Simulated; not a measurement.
# Rh: which structure is lowest, part 3 of 3

Aim: relax 2 candidate structures of Rh by the same steps and rank them by energy.

DFT r2SCAN, scalar-relativistic, plane waves, PAW. Earlier steps stand in the parts before.

**8. Full relaxation (candidate B)**


File input.yaml:

```yaml
crystal:
  lattice:
    - [-1.5220005239, 1.5220005239, 1.5220005239]
    - [1.5220005239, -1.5220005239, 1.5220005239]
    - [1.5220005239, 1.5220005239, -1.5220005239]
  atoms:
    - { symbol: Rh, position: [0.0, 0.0, 0.0] }
basis:
  ecutwfc: 500
kpoints:
  mp_grid: { grid: [26, 26, 26] }
hamiltonian:
  xc: r2scan
scf:
  occupations: { method: gaussian, width: 0.1 }
output:
  forces: true
  stress: true
  eigenvalues: true
relax:
  adjacent_minimum: "off"
  f_tol: 0.01
  max_steps: 80
  cell: { stress_tol: 0.05 }
```

Standard output (excerpt; [...] marks lines left out):

```text
Warning: RAYON_NUM_THREADS=1 ignored (pool sized by the plan → 1); use --threads N
[...]
Pseudopotentials: kind: paw
Pseudopotential: Rh, paw, valence charge 17, recommended cutoff 500 eV (meta_gga), Rh.paw
Functional definition: r2SCAN
[...]
Crystal: 1 atoms, lattice volume = 14.103 Å³
Basis set: ecut = 500 eV, 369 PW (Γ), exchange–correlation on 80×80×80 points (64 copies of the dense FFT grid, shifted against one another)
[...]
--- Relaxed structure (1 steps of the walk, 1 accepted, 1 SCFs on fresh bases) ---
  F+E_penalty+E_count = -6414.90941953 eV   max|allowed force component| = 0.000e0 eV/Å   (the final SCF, on the basis selected at the relaxed cell)
  cell:  # Å, volume = 14.1028 Å³
    - [-1.5220005239, 1.5220005239, 1.5220005239]
    - [1.5220005239, -1.5220005239, 1.5220005239]
    - [1.5220005239, 1.5220005239, -1.5220005239]
  atoms:
    - { symbol: Rh, position: [0.0, 0.0, 0.0] }
```

Run time: 17 s. Hardware: 1 thread of an x86-64 CPU, shared host; peak memory 0.49 GiB.

Relaxation path:

| step | energy from step 1 (eV/cell) | largest force component (eV/Å) | pressure (GPa) | volume (Å³) |
| --- | --- | --- | --- | --- |
| 1 | 0.0000 | 0.0000 | -0.03 | 14.10 |
| 2 | 0.0000 | 0.0000 | -0.03 | 14.10 |

Step 1 is the start. Step 2 repeats the geometry before it on a plane-wave basis chosen anew for that cell, so its energy need not be comparable with the rows above.

Lengths and angles in the start's conventional setting:

|  | before | after | change |
| --- | --- | --- | --- |
| a (Å) | 3.044 | 3.044 | 0.0 % |
| b (Å) | 3.044 | 3.044 | 0.0 % |
| c (Å) | 3.044 | 3.044 | 0.0 % |
| volume (Å³/atom) | 14.10 | 14.10 | 0.0 % |
| shortest distance (Å) | 2.636 | 2.636 | 0.0 % |
| space group (0.01 Å) | Im-3m | Im-3m | same |

Forces and stress were held to the start's 48 operations: a distortion of lower symmetry was not tested.

**9. Ranking**

What follows sums up all 3 parts.

| candidate | start | space group at the end | atoms | volume (Å³/atom) | energy above the lowest (meV/atom) | gap on the mesh (eV) |
| --- | --- | --- | --- | --- | --- | --- |
| A | structure listed in a database for this formula (P6_3/mmc, No. 194) | P6_3/mmc | 2 | 13.76 | 0.0 | 0.00 |
| B | bcc type (Im-3m, No. 229) | Im-3m | 1 | 14.10 | 323.1 | 0.00 |

What this shows: The lowest is A, in P6_3/mmc; B follows 323 meV/atom higher. The ranking holds among these candidates alone.
